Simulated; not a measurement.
# B2FH3OS: reading failed and doubtful runs

Aim: try 3 inputs for B2FH3OS as typed, read how each ends, and find what has to change.

Program: an electronic-structure code, Gaussian basis. Level of theory: the settings change from run to run. These are calculated values, not measurements.

## 1. The relaxed structure

An earlier PBE0-D4 in a triple-zeta def2 set relaxation fixed the geometry.

8 atoms, charge 0, spin multiplicity 1.

Atoms are counted from 1 here; the program's logs count them from 0.

Bond lengths: B1–O2 1.353 Å, B1–H6 1.195 Å, B1–H7 1.202 Å, O2–B3 1.367 Å, B3–F4 1.323 Å, B3–S5 1.805 Å, S5–H8 1.343 Å. Angles: O2–B1–H6 117.5°, O2–B1–H7 120.5°, H6–B1–H7 122.0°, B1–O2–B3 132.5°, O2–B3–F4 116.5°, O2–B3–S5 126.8°, F4–B3–S5 116.6°, B3–S5–H8 95.6°.

## 2. Input 1

File in.yaml:

```yaml
crystal:
  periodic: [false, false, false]
  atoms:
    - {symbol: B, position_ang: [0.344313, 1.066438, 0.543564]}
    - {symbol: O, position_ang: [0.812206, -0.089396, 0.600939]}
    - {symbol: B, position_ang: [0.139587, -1.154882, -0.155518]}
    - {symbol: F, position_ang: [1.011224, -2.257761, -0.140464]}
    - {symbol: S, position_ang: [-0.963904, -1.134466, -1.450969]}
    - {symbol: H, position_ang: [0.866101, 1.827835, 1.502471]}
    - {symbol: Xx, position_ang: [-0.445331, 1.629270, -0.212665]}
    - {symbol: H, position_ang: [-1.536686, -0.071052, -0.956470]}
basis:
  gaussian: {orbitals: cc-pVTZ}
hamiltonian: {xc: {name: wB97X}}
```

Run with:

```console
$ dft run in.yaml --threads 2 --pin off --events-out ev --progress --plain --max-ram 4352MiB
```

What it wrote:

```text
Error: YAML parse error: error: line 10 column 16: `Xx` is not an element symbol (H … Og, case-exact)
  --> <input>:10:16
   |
 8 |     - {symbol: S, position_ang: [-0.963904, -1.134466, -1.450969]}
 9 |     - {symbol: H, position_ang: [0.866101, 1.827835, 1.502471]}
10 |     - {symbol: Xx, position_ang: [-0.445331, 1.629270, -0.212665]}
   |                ^ `Xx` is not an element symbol (H … Og, case-exact)
11 |     - {symbol: H, position_ang: [-1.536686, -0.071052, -0.956470]}
12 | basis:
   |
```

Wall time 0.05 s (2 threads of Arm Neoverse V2, shared host).

What is wrong: The program refused the input. An element symbol is wrong. Its coordinates are also moved off the relaxed structure. To mend it, correct the symbol.

## 3. Input 2

File in.yaml:

```yaml
crystal:
  periodic: [false, false, false]
  atoms:
    - {symbol: B, position_ang: [0.295971, 1.112350, 0.549635]}
    - {symbol: O, position_ang: [0.613123, -0.090903, 0.583761]}
    - {symbol: B, position_ang: [0.281302, -1.077789, -0.120887]}
    - {symbol: F, position_ang: [0.974429, -2.073079, -0.022188]}
    - {symbol: S, position_ang: [-1.016967, -1.173601, -1.152033]}
    - {symbol: H, position_ang: [0.686523, 1.763608, 1.344019]}
    - {symbol: H, position_ang: [-0.351072, 1.499220, -0.259392]}
    - {symbol: H, position_ang: [-1.398485, -0.012340, -0.974160]}
basis:
  gaussian: {orbitals: def2-SVPD, nuclear_model: gaussian}
hamiltonian: {xc: {name: HF}}
correlation: {active_space: {window: {electrons: 3, orbitals: 2}}}
output: {forces: true}
```

Launched as before.

What it wrote:

```text
Functional definition: HF
  name "HF"
  cite "Fock, Z. Phys. 61, 126 (1930) doi:10.1007/BF01340294"
  parent pbe
  exchange = exact_x
  correlation = 0
1323 factors; integrals over basis functions are off by at most 8.6e-4 eV
mean field evaluation 1: about -16943.0527 eV, gradient 3.9e1 eV
mean field evaluation 2: about -16943.3825 eV, gradient 3.9e1 eV
mean field evaluation 4: about -16946.3783 eV, gradient 3.2e0 eV
mean field evaluation 8: about -16946.4303 eV, gradient 2.5e-1 eV
mean field -16946.43054451 eV, -622.7698358075 hartree, gradient 2.6e-6 eV, S^2 0.000000; 0 other end points of the search recorded, 0 dependent functions left out
reference -16946.43054451 eV, -622.7698358075 hartree; 23, 23 occupied and 114, 114 virtual orbitals, 1323 factors
Error: 3 electrons in 2 orbitals form no window around the highest filled level of the reference
```

Wall time 1.1 s (2 threads of Arm Neoverse V2, shared host); peak memory 0.3 GiB.

**Diagnosis.** It ended in an error. The active space doesn't fit the electrons. Its coordinates are also moved off the relaxed structure. Fix: choose a window whose electrons and orbitals fit the reference.

## 4. Input 3

File in.yaml:

```yaml
crystal:
  periodic: [false, false, false]
  atoms:
    - {symbol: B, position_ang: [0.321707, 1.209076, 0.597430]}
    - {symbol: O, position_ang: [0.666438, -0.098807, 0.634523]}
    - {symbol: B, position_ang: [0.305763, -1.171510, -0.131399]}
    - {symbol: F, position_ang: [1.059162, -2.253347, -0.024118]}
    - {symbol: D, position_ang: [-1.105399, -1.275653, -1.252209]}
    - {symbol: H, position_ang: [0.746220, 1.916966, 1.460890]}
    - {symbol: H, position_ang: [-0.381600, 1.629587, -0.281947]}
    - {symbol: H, position_ang: [-1.520093, -0.013413, -1.058869]}
basis:
  gaussian: {orbitals: aug-cc-pVDZ}
hamiltonian: {xc: {name: B3LYP}, dispersion: d4}
scf: {lower_state_search: light}
output: {forces: true}
```

The command is unchanged.

What it wrote:

```text
Error: YAML parse error: error: line 8 column 16: `D` is not an element symbol (H … Og, case-exact)
  --> <input>:8:16
   |
 6 |     - {symbol: B, position_ang: [0.305763, -1.171510, -0.131399]}
 7 |     - {symbol: F, position_ang: [1.059162, -2.253347, -0.024118]}
 8 |     - {symbol: D, position_ang: [-1.105399, -1.275653, -1.252209]}
   |                ^ `D` is not an element symbol (H … Og, case-exact)
 9 |     - {symbol: H, position_ang: [0.746220, 1.916966, 1.460890]}
10 |     - {symbol: H, position_ang: [-0.381600, 1.629587, -0.281947]}
   |
```

It took 0.05 s on 2 threads of Arm Neoverse V2, shared host.

Diagnosis: Refused before any calculation. An element symbol is wrong. Cure: correct the symbol.

## 5. Summary

```csv
input,level,ended,cause,time
1,wB97X/cc-pVTZ,refused,an element symbol is wrong,0.05 s
2,HF/def2-SVPD,stopped by an error,the active space doesn't fit the electrons,1.1 s
3,B3LYP/aug-cc-pVDZ,refused,an element symbol is wrong,0.05 s
```

**Reading.** 2 refused, 1 stopped by an error. A refusal costs next to no computing time.
